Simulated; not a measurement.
# C2H3BrF2: one molecule under many settings

Aim: run C2H3BrF2 under a spread of inputs, and see what each costs and gives.

Method: the settings change from run to run; program: unnamed code, Gaussian basis.

**1. The molecule**

The structure was relaxed beforehand with PBE0-D4 in a triple-zeta def2 set.

SMILES `FC(F)CBr`, 8 atoms, charge 0, spin multiplicity 1.

Atoms are counted from 1 here; the program's logs count them from 0.

Bond lengths: F1–C2 1.350 Å, C2–F3 1.360 Å, C2–C4 1.506 Å, C2–H6 1.094 Å, C4–Br5 1.929 Å, C4–H7 1.087 Å, C4–H8 1.088 Å. Angles: F1–C2–F3 107.4°, F1–C2–C4 110.8°, F1–C2–H6 108.5°, F3–C2–C4 107.9°, F3–C2–H6 108.5°, C4–C2–H6 113.5°, C2–C4–Br5 110.9°, C2–C4–H7 109.8°, C2–C4–H8 110.0°, Br5–C4–H7 107.5°, Br5–C4–H8 108.1°, H7–C4–H8 110.5°.

Geometry (Å):

```xyz
8
C2H3BrF2
F    -0.30075   -0.26698    1.68128
C     0.47717   -0.17329    0.58163
F     1.12621   -1.35956    0.44062
C    -0.36162    0.04568   -0.65017
Br   -1.17949    1.79249   -0.62242
H     1.22054    0.61172    0.74823
H     0.26448   -0.00853   -1.53757
H    -1.15413   -0.69862   -0.69749
```

**2. r2SCAN0/6-31G**

Set apart from the defaults: D4 dispersion.

File in.yaml:

```yaml
crystal:
  periodic: [false, false, false]
  atoms:
    - {symbol: F, position_ang: [-0.300752, -0.266985, 1.681275]}
    - {symbol: C, position_ang: [0.477168, -0.173289, 0.581632]}
    - {symbol: F, position_ang: [1.126211, -1.359564, 0.440617]}
    - {symbol: C, position_ang: [-0.361624, 0.045682, -0.650173]}
    - {symbol: Br, position_ang: [-1.179490, 1.792491, -0.622419]}
    - {symbol: H, position_ang: [1.220539, 0.611715, 0.748229]}
    - {symbol: H, position_ang: [0.264475, -0.008534, -1.537568]}
    - {symbol: H, position_ang: [-1.154127, -0.698616, -0.697495]}
basis:
  gaussian: {orbitals: 6-31G}
hamiltonian: {xc: {name: r2SCAN0}, dispersion: d4}
output: {forces: true}
```

Started as:

```sh
> dft run in.yaml --threads 4 --pin off --events-out ev --progress --plain --max-ram 10444MiB
```

The log of the run:

```text
Functional definition: r2SCAN0
  name "r2SCAN0"
  cite "Bursch, Neugebauer, Ehlert & Grimme, J. Chem. Phys. 156, 134105 (2022) doi:10.1063/5.0086040"
  cite "Furness, Kaplan, Ning, Perdew & Sun, J. Phys. Chem. Lett. 11, 8208 (2020) doi:10.1021/acs.jpclett.0c02405"
  cite "Furness, Kaplan, Ning, Perdew & Sun, J. Phys. Chem. Lett. 11, 9248 (2020) doi:10.1021/acs.jpclett.0c03077"
  parent r2scan
  parameter a = 0.25
  parameter k0 = 0.174
  parameter k1 = 0.065
  parameter a1 = 4.9479
  exchange = (1 - a)*r2scan_x(k0 = k0, k1 = k1, a1 = a1) + a*exact_x
  correlation = r2scan_c
759 factors; integrals over basis functions are off by at most 4.7e-4 eV
mean field evaluation 1: about -77584.1716 eV, gradient 2.9e1 eV
mean field evaluation 2: about -77583.8990 eV, gradient 3.3e1 eV
mean field evaluation 4: about -77585.6860 eV, gradient 9.9e-1 eV
mean field evaluation 8: about -77585.8071 eV, gradient 1.2e-1 eV
mean field evaluation 16: about -77585.8071 eV, gradient 4.9e-5 eV
mean field -77585.80713986 eV, -2851.2258228409 hartree, gradient 4.9e-5 eV, S^2 0.000000; 0 other end points of the search recorded, 0 dependent functions left out
the calculation of the forces begins
reference -77585.80714474 eV, -2851.2258230203 hartree; 34, 34 occupied and 37, 37 virtual orbitals, 759 factors
Total energy: -77585.84844063 eV, -2851.2273406164 hartree
Atom 0 at    -0.300752    -0.266985     1.681275 Å, force    -1.183560    -0.050306     1.511316 eV/Å
Atom 1 at     0.477168    -0.173289     0.581632 Å, force     0.451900     1.694772    -1.210483 eV/Å
Atom 2 at     1.126211    -1.359564     0.440617 Å, force     0.856991    -1.559303    -0.295864 eV/Å
Atom 3 at    -0.361624     0.045682    -0.650173 Å, force     0.357753    -0.674525    -0.027019 eV/Å
Atom 4 at    -1.179490     1.792491    -0.622419 Å, force    -0.373128     0.734014     0.005899 eV/Å
Atom 5 at     1.220539     0.611715     0.748229 Å, force    -0.154843    -0.121725    -0.076626 eV/Å
Atom 6 at     0.264475    -0.008534    -1.537568 Å, force    -0.067988    -0.054069     0.086899 eV/Å
Atom 7 at    -1.154127    -0.698616    -0.697495 Å, force     0.112875     0.031141     0.005879 eV/Å
Dipole moment:     0.161451     0.016734    -0.319802 e Å
```

It took 0.95 s on 4 threads of Intel Xeon 6975P-C, shared host.

Largest force 2.131 eV/Å, dipole 1.72 D.

**3. PBE0-DH/aug-pcseg-2**

Options: high accuracy.

Edit in.yaml of step 2 so:

```diff
@@ -12,4 +12,4 @@
 basis:
-  gaussian: {orbitals: 6-31G}
-hamiltonian: {xc: {name: r2SCAN0}, dispersion: d4}
-output: {forces: true}
+  gaussian: {orbitals: aug-pcseg-2}
+hamiltonian: {xc: {name: PBE0-DH}}
+accuracy: high
```

The command is unchanged.

The log of the run:

```text
Functional definition: PBE0-DH
  name "PBE0-DH"
  cite "Brémond & Adamo, J. Chem. Phys. 135, 024106 (2011) doi:10.1063/1.3604569"
  cite "Perdew, Burke & Ernzerhof, Phys. Rev. Lett. 77, 3865 (1996) doi:10.1103/PhysRevLett.77.3865"
  parameter a = 1/2
  parameter c = 1/8
  exchange = (1 - a)*pbe_x + a*exact_x
  correlation = (1 - c)*pbe_c + c*(mp2_os + mp2_ss)
4697 factors; integrals over basis functions are off by at most 4.6e-9 eV
mean field evaluation 1: about -77582.0629 eV, gradient 3.6e1 eV
mean field evaluation 2: about -77582.1493 eV, gradient 3.6e1 eV
mean field evaluation 4: about -77584.5371 eV, gradient 2.9e0 eV
mean field evaluation 8: about -77584.5563 eV, gradient 2.4e-1 eV
mean field evaluation 16: about -77584.5564 eV, gradient 1.2e-4 eV
mean field -77584.55642785 eV, -2851.1798600222 hartree, gradient 8.3e-8 eV, S^2 0.000000; 0 other end points of the search recorded, 0 dependent functions left out
13 core orbitals not correlated: weight in the atoms' cores, before any rotation towards them, 1.000 or more for the frozen orbitals, at most 0.000 for the correlated occupied ones
reference -77584.55643128 eV, -2851.1798601485 hartree; 21, 21 occupied and 278, 278 virtual orbitals, 4697 factors
second order -34.48492327 eV of doubles, -0.00000000 eV of singles
Total energy: -77588.86704669 eV, -2851.3382723430 hartree
```

It took 19 s on 4 threads of Intel Xeon 6975P-C, shared host; peak memory 3.1 GiB.

**4. BHLYP/cc-pVTZ**

This run has atoms shaken by 0.15 Å, density fitting with def2-universal-jkfit, D3(BJ) with three-body dispersion.

File in.yaml:

```yaml
crystal:
  periodic: [false, false, false]
  atoms:
    - {symbol: F, position_ang: [-0.461271, 0.031706, 1.691578]}
    - {symbol: C, position_ang: [0.420146, -0.165711, 0.611136]}
    - {symbol: F, position_ang: [1.163372, -1.460560, 0.677257]}
    - {symbol: C, position_ang: [-0.124130, 0.145687, -1.065453]}
    - {symbol: Br, position_ang: [-1.301870, 1.617993, -0.541563]}
    - {symbol: H, position_ang: [1.312099, 0.601665, 0.697914]}
    - {symbol: H, position_ang: [0.171222, 0.106458, -1.588094]}
    - {symbol: H, position_ang: [-1.208672, -0.731524, -0.721602]}
basis:
  gaussian: {orbitals: cc-pVTZ, fitting: {mean_field: def2-universal-jkfit}}
hamiltonian: {xc: {name: BHLYP}, dispersion: d3bjatm}
```

Same command.

The log of the run:

```text
Functional definition: BHLYP
  name "BHLYP"
  cite "Becke, J. Chem. Phys. 98, 1372 (1993) doi:10.1063/1.464304"
  cite "Becke, Phys. Rev. A 38, 3098 (1988) doi:10.1103/PhysRevA.38.3098"
  cite "Lee, Yang & Parr, Phys. Rev. B 37, 785 (1988) doi:10.1103/PhysRevB.37.785"
  parameter a = 0.5
  exchange = (1 - a)*b88_x + a*exact_x
  correlation = lyp_c
624 factors; integrals over basis functions are off by at most 1.1e0 eV
mean field evaluation 1: about -77580.3388 eV, gradient 5.7e1 eV
mean field evaluation 2: about -77577.4190 eV, gradient 6.6e1 eV
mean field evaluation 4: about -77586.8136 eV, gradient 2.7e0 eV
mean field evaluation 8: about -77586.8248 eV, gradient 6.8e-2 eV
mean field evaluation 16: about -77586.8249 eV, gradient 3.7e-5 eV
mean field -77586.82485518 eV, -2851.2632231892 hartree, gradient 3.7e-5 eV, S^2 0.000000; 0 other end points of the search recorded, 0 dependent functions left out
reference -77586.82500189 eV, -2851.2632285807 hartree; 34, 34 occupied and 171, 171 virtual orbitals, 624 factors
Total energy: -77587.05073249 eV, -2851.2715240271 hartree
```

It took 1 s on 4 threads of Intel Xeon 6975P-C, shared host.

**5. r2SCAN0/def2-SVP**

Set apart from the defaults: charge -1, multiplicity 2, restricted open-shell orbitals, relativity set to none.

File in.yaml:

```yaml
crystal:
  periodic: [false, false, false]
  atoms:
    - {symbol: F, position_ang: [-0.300752, -0.266985, 1.681275]}
    - {symbol: C, position_ang: [0.477168, -0.173289, 0.581632]}
    - {symbol: F, position_ang: [1.126211, -1.359564, 0.440617]}
    - {symbol: C, position_ang: [-0.361624, 0.045682, -0.650173]}
    - {symbol: Br, position_ang: [-1.179490, 1.792491, -0.622419]}
    - {symbol: H, position_ang: [1.220539, 0.611715, 0.748229]}
    - {symbol: H, position_ang: [0.264475, -0.008534, -1.537568]}
    - {symbol: H, position_ang: [-1.154127, -0.698616, -0.697495]}
basis:
  gaussian: {orbitals: def2-SVP}
total_charge: -1
magnetization: {spin_polarized: false, initial_magnetization: 1}
hamiltonian: {xc: {name: r2SCAN0}, pseudopotentials: {relativity: none}}
```

Launched as before.

The log of the run:

```text
Functional definition: r2SCAN0
  name "r2SCAN0"
  cite "Bursch, Neugebauer, Ehlert & Grimme, J. Chem. Phys. 156, 134105 (2022) doi:10.1063/5.0086040"
  cite "Furness, Kaplan, Ning, Perdew & Sun, J. Phys. Chem. Lett. 11, 8208 (2020) doi:10.1021/acs.jpclett.0c02405"
  cite "Furness, Kaplan, Ning, Perdew & Sun, J. Phys. Chem. Lett. 11, 9248 (2020) doi:10.1021/acs.jpclett.0c03077"
  parent r2scan
  parameter a = 0.25
  parameter k0 = 0.174
  parameter k1 = 0.065
  parameter a1 = 4.9479
  exchange = (1 - a)*r2scan_x(k0 = k0, k1 = k1, a1 = a1) + a*exact_x
  correlation = r2scan_c
1009 factors; integrals over basis functions are off by at most 1.4e-3 eV
mean field evaluation 1: about -77579.3499 eV, gradient 3.1e1 eV
mean field evaluation 2: about -77579.5474 eV, gradient 3.1e1 eV
mean field evaluation 4: about -77581.5801 eV, gradient 9.5e0 eV
mean field evaluation 8: about -77581.8149 eV, gradient 1.3e0 eV
mean field evaluation 16: about -77581.8193 eV, gradient 3.4e-4 eV
mean field -77581.81926302 eV, -2851.0792710703 hartree, gradient 4.4e-5 eV, S^2 0.750000; 0 other end points of the search recorded, 0 dependent functions left out
reference -77581.81926931 eV, -2851.0792713011 hartree; 35, 34 occupied and 68, 69 virtual orbitals, 1009 factors
Total energy: -77581.81926931 eV, -2851.0792713011 hartree
```

Wall time 1.9 s (4 threads of Intel Xeon 6975P-C, shared host).

**6. wB97X-V/def2-SVP**

Options: high accuracy.

Edit in.yaml of step 5 so:

```diff
@@ -13,4 +13,4 @@
   gaussian: {orbitals: def2-SVP}
-total_charge: -1
-magnetization: {spin_polarized: false, initial_magnetization: 1}
-hamiltonian: {xc: {name: r2SCAN0}, pseudopotentials: {relativity: none}}
+hamiltonian: {xc: {name: wB97X-V}}
+accuracy: high
+output: {forces: true}
```

Same command.

The log of the run:

```text
Functional definition: wB97X-V
  name "wB97X-V"
  cite "Mardirossian & Head-Gordon, Phys. Chem. Chem. Phys. 16, 9904 (2014) doi:10.1039/C3CP54374A"
  cite "Becke, J. Chem. Phys. 107, 8554 (1997) doi:10.1063/1.475007"
  cite "Vydrov & Van Voorhis, J. Chem. Phys. 133, 244103 (2010) doi:10.1063/1.3521275"
  parameter omega = 0.3/bohr
  parameter cx = 0.167
  parameter cx1 = 0.603
  parameter cx2 = 1.194
  parameter css0 = 0.556
  parameter css1 = -0.257
  parameter cos0 = 1.219
  parameter cos1 = -1.850
  parameter b = 6.0
  parameter c = 0.01
  exchange = spin_sum(e_x_unif_sr(omega)*poly(b97_u_x, 1 - cx, cx1, cx2)) + cx*exact_x_sr(omega) + exact_x_lr(omega)
  correlation = spin_sum(e_c_pw_same_spin*poly(b97_u_same, css0, css1))
      + integral(e_c_pw_opposite_spin*poly(b97_u_opposite, cos0, cos1)) + vv10(b, c)
2248 factors; integrals over basis functions are off by at most 5.8e-9 eV
332 factors; integrals over basis functions are off by at most 2.2e-9 eV
mean field evaluation 1: about -77578.1824 eV, gradient 3.1e1 eV
mean field evaluation 2: about -77578.6998 eV, gradient 2.8e1 eV
mean field evaluation 4: about -77579.8057 eV, gradient 8.9e-1 eV
mean field evaluation 8: about -77579.9605 eV, gradient 5.6e-2 eV
mean field evaluation 16: about -77579.9605 eV, gradient 3.2e-5 eV
mean field -77579.96048537 eV, -2851.0109622515 hartree, gradient 2.8e-8 eV, S^2 0.000000; 0 other end points of the search recorded, 0 dependent functions left out
the calculation of the forces begins
reference -77579.96048525 eV, -2851.0109622471 hartree; 34, 34 occupied and 69, 69 virtual orbitals, 2248 factors
Total energy: -77579.96048525 eV, -2851.0109622471 hartree
Atom 0 at    -0.300752    -0.266985     1.681275 Å, force    -0.094374     0.059462     0.018592 eV/Å
Atom 1 at     0.477168    -0.173289     0.581632 Å, force    -0.031168    -0.448721     0.203814 eV/Å
Atom 2 at     1.126211    -1.359564     0.440617 Å, force     0.017040    -0.016843    -0.058260 eV/Å
Atom 3 at    -0.361624     0.045682    -0.650173 Å, force    -0.097368     0.484327     0.129882 eV/Å
Atom 4 at    -1.179490     1.792491    -0.622419 Å, force    -0.020483    -0.011606    -0.000617 eV/Å
Atom 5 at     1.220539     0.611715     0.748229 Å, force     0.243142     0.297365     0.012986 eV/Å
Atom 6 at     0.264475    -0.008534    -1.537568 Å, force     0.210516    -0.069509    -0.300102 eV/Å
Atom 7 at    -1.154127    -0.698616    -0.697495 Å, force    -0.227305    -0.294476    -0.006295 eV/Å
Dipole moment:     0.129593     0.015619    -0.265550 e Å
```

Wall time 11 s (4 threads of Intel Xeon 6975P-C, shared host); peak memory 0.66 GiB.

Largest force 0.511 eV/Å, dipole 1.42 D.

[end of part 1 of 2]
